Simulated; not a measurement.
# VSe2 (P-3m1): relaxation of cell and ions from a Python script

Aim: a relaxation of cell and ions, for VSe2 (P-3m1), run from a script.

Computed with an electronic-structure code through its Python package. Level of theory: DFT LDA, plane waves, PAW.

## (1) The system

It takes space group P-3m1 (No. 164, trigonal). Conventional cell: a = 3.355 Å, b = 3.355 Å, c = 6.134 Å, α = 90.00°, β = 90.00°, γ = 120.00°. V (site symmetry -3m) is surrounded by 6 Se at 2.47 Å. Around Se (site symmetry 3m) lie 3 V at 2.47 Å.

No structure file is read: the coordinates are typed or built in the script.

## (2) The script

File vcrelax_vse2.py:

```python
# -*- coding: utf-8 -*-
"""Relax cell and ions of VSe2."""

from dataclasses import dataclass
from pathlib import Path
import json

import dft as az
from ase import Atoms
from ase.data import atomic_numbers
from ase.io import write
from ase.neighborlist import neighbor_list
import numpy as np
from pymatgen.core import Structure
import spglib


@dataclass
class Settings:
    occupations: str = "cold"
    width_ev: float = 0.15
    xc: str = "lda"
    kmesh: tuple[int, ...] = (10, 10, 5)
    force_tol: float = 0.05


settings = Settings()

def edges_and_angles(cell):
    cell = np.asarray(cell)
    a, b, c = np.linalg.norm(cell, axis=1)
    cosines = cell[1] @ cell[2] / (b * c), cell[0] @ cell[2] / (a * c), cell[0] @ cell[1] / (a * b)
    return (a, b, c, *np.degrees(np.arccos(cosines)))


def main():
    structure = (
        az.Lattice.from_parameters(3.355, 3.355, 6.134, alpha=90, beta=90, gamma=120)
        .space_group(164)
        .atom("V", (0.0, 0.0, 0.0))
        .atom("Se", (1 / 3, 2 / 3, 0.25))
        .moments(V=2.0)
    )

    # every cell quantity that the symmetry leaves free
    calc = (
        structure.calculation()
        .occupations(settings.occupations, width=settings.width_ev)
        .functional(settings.xc)
        .kpoints(*settings.kmesh)
        .spin("collinear")
        .relax(force_tolerance=settings.force_tol, cell=True)
    )
    done = calc.run(threads=1, backend="cpu", events_out="stream.ndjson")
    with open("stream.ndjson") as stream:
        events = [json.loads(line) for line in stream]
    steps = [e["data"] for e in events if e["event"] == "relax_step"]
    report = done.report
    for s in steps:
        flag = "" if s["accepted"] else "  (rejected)"
        print("step %2d  E = %.5f eV  largest force component = %.4f eV/A%s" % (s["step"], s["lagrangian_ev"], s["allowed_force_max_ev_ang"], flag))

    first, last = steps[0], steps[-1]
    symbols = [site.symbol for site in done.lattice.sites]
    print(f"energy gained {first['lagrangian_ev'] - last['lagrangian_ev']:.4f} eV in {len(steps) - 1} steps")
    for label, vectors in (("before", first["cell_ang"]), ("after", done.lattice.cell_ang)):
        print(label, "a b c (A) {:.4f} {:.4f} {:.4f}  angles {:.2f} {:.2f} {:.2f}".format(*edges_and_angles(vectors)), f" V = {abs(np.linalg.det(vectors)):.3f} A^3")
    print("final stress xx yy zz (GPa, compression positive):", np.round(np.diag(report["stress_gpa"]), 3) + 0.0)

    print("atom   start x y z (A)              end x y z (A)")
    for symbol, a, b in zip(symbols, first["positions_ang"], last["positions_ang"]):
        print(f"{symbol:3s}", " ".join(f"{v:8.4f}" for v in a), "  ", " ".join(f"{v:8.4f}" for v in b))

    fractions = [site.position_frac for site in done.lattice.sites]
    numbers = [atomic_numbers[s] for s in symbols]
    for tolerance in (1e-3, 1e-2, 1e-1):
        print(f"space group at {tolerance} A:", spglib.get_spacegroup((done.lattice.cell_ang, fractions, numbers), symprec=tolerance))

    relaxed = Atoms(symbols, positions=[site.position_ang for site in done.lattice.sites], cell=done.lattice.cell_ang, pbc=True)
    write("relaxed.extxyz", relaxed, format="extxyz")

    final = Atoms(symbols, positions=last["positions_ang"], cell=done.lattice.cell_ang, pbc=True)
    i, j, d = neighbor_list("ijd", final, 4.5)
    print("neighbours within 1.15 times the shortest distance of each atom (A)")
    for atom in range(len(final)):
        near = [m for m in np.argsort(d) if i[m] == atom]
        shell = [m for m in near if d[m] < 1.15 * d[near[0]]]
        print(f"{symbols[atom]}{atom} ({len(shell)}):", ", ".join(f"{symbols[j[m]]} {d[m]:.3f}" for m in shell))

    n_atoms = len(report["lattice"]["sites"])
    print("F =", round(report["free_energy_ev"], 4), "eV for", n_atoms, "atoms")
    print("E(sigma -> 0) =", round(report["energy_sigma0_ev"], 4), "eV, TS =", round(report["entropy_ts_ev"], 5), "eV")
    print("closed by", report["closed_by"], "after", report["n_iterations"], "iterations")

    lines = ["| quantity | value |", "|---|---|"]
    lines.append(f"| free energy per atom | {report['free_energy_ev'] / len(done.lattice.sites):.4f} eV |")
    lines.append(f"| Fermi level | {report['fermi_energy_ev']:.3f} eV |")
    lines.append(f"| volume per atom | {report['setup']['cell_volume_ang3'] / len(done.lattice.sites):.3f} A^3 |")
    lines.append(f"| valence electrons | {report['n_electrons']:g} |")
    Path("summary.md").write_text("\n".join(lines) + "\n")

    final = Structure(done.lattice.cell_ang, [s.symbol for s in done.lattice.sites], [s.position_frac for s in done.lattice.sites])
    distances = np.array([n.nn_distance for shell in final.get_all_neighbors(5.0) for n in shell])
    values, counts = np.unique(distances.round(2), return_counts=True)
    print("distance (A)  neighbours per atom")
    for value, count in list(zip(values, counts))[:14]:
        print(f"{value:10.2f} {count / len(final):10.2f}")


if __name__ == "__main__":
    main()
```

## (3) Launch

Command:

```
> python vcrelax_vse2.py
```

**Question.** What results will this script give? Wanted: free energy; moment, net / absolute; moves of the relaxation; energy gained; last largest force component; relaxed conventional cell; space group at the end.

The runs gave:

```
                                         quantity                                                                       value
                                      free energy                                         -13629.1767 eV (-4543.0589 eV/atom)
                           moment, net / absolute                                                     0.00 / 0.00 μB per cell
                          moves of the relaxation                                                                           5
energy gained (ahead of the last change of basis)                                                               28.0 meV/atom
                     last largest force component                                                                 0.0003 eV/Å
                        relaxed conventional cell  a = 3.251 Å, b = 3.251 Å, c = 5.968 Å, α = 90.00°, β = 90.00°, γ = 120.00°
                           space group at the end                                                                       P-3m1
```

**Reading.** A measured lattice constant a of VSe2 is 3.35844 Å (300 K; powder; “Signatures of the Kondo effect in VSe2”, 2017, pmc:5591204); the calculated 3.251 Å misses it by -3.2 %. 2 values of this kind are on record (3.356 to 3.35844 Å); this one was drawn at random among those near their median, those with a stated uncertainty first. Measured lattice constant c of VSe2: 6.10141 Å (300 K; powder; “Signatures of the Kondo effect in VSe2”, 2017, arxiv:1709.00594). This calculation gives 5.968 Å (-2.2 %). 3 values of this kind are on record (6.101 to 6.104 Å); this one was drawn at random among those near their median, those with a stated uncertainty first. That is the cell relaxed with LDA, without thermal expansion or zero-point motion. The volume shrank by 8.6 % over 5 moves, and the space group stayed P-3m1. The starting moments died away: the state reached is non-magnetic. What to keep in mind:
- The SCF didn't keep the moments it started from (some shrank, vanished or turned); what is printed is the state reached.
- The mesh is modest for a metal, so energies can be off by several to tens of meV an atom and pressures by half a GPa or more; differences at equal mesh fare better.
- Energies along a relaxation are free energies. Rows at an unchanged volume are solved on a plane-wave basis chosen afresh for that cell, so the energy jumps there and such rows are no steps of the walk.
- With one magnetic atom the cell can hold only ferromagnetic order.
- The structure is layered, and without a dispersion term the spacing of the layers is poorly determined. The starting moments were not kept in at least one run, so it stands on a weaker or other magnetic state than the one typed.

**Sources of the measured values.**

“Signatures of the Kondo effect in VSe2”, 2017, pmc:5591204 reports, for a powder of VSe2 at 300 K: lattice constant a 3.35844 ± 0.00003 Å.

“Signatures of the Kondo effect in VSe2”, 2017, arxiv:1709.00594 reports, for a powder of VSe2 at 300 K: lattice constant c 6.10141 ± 0.00005 Å.

Timing: two timed runs behind this (inputs of 3 atoms) needed 1.9 min of wall time each, on one thread of Arm Neoverse V1. The hosts were shared with other jobs. The program was a development build.
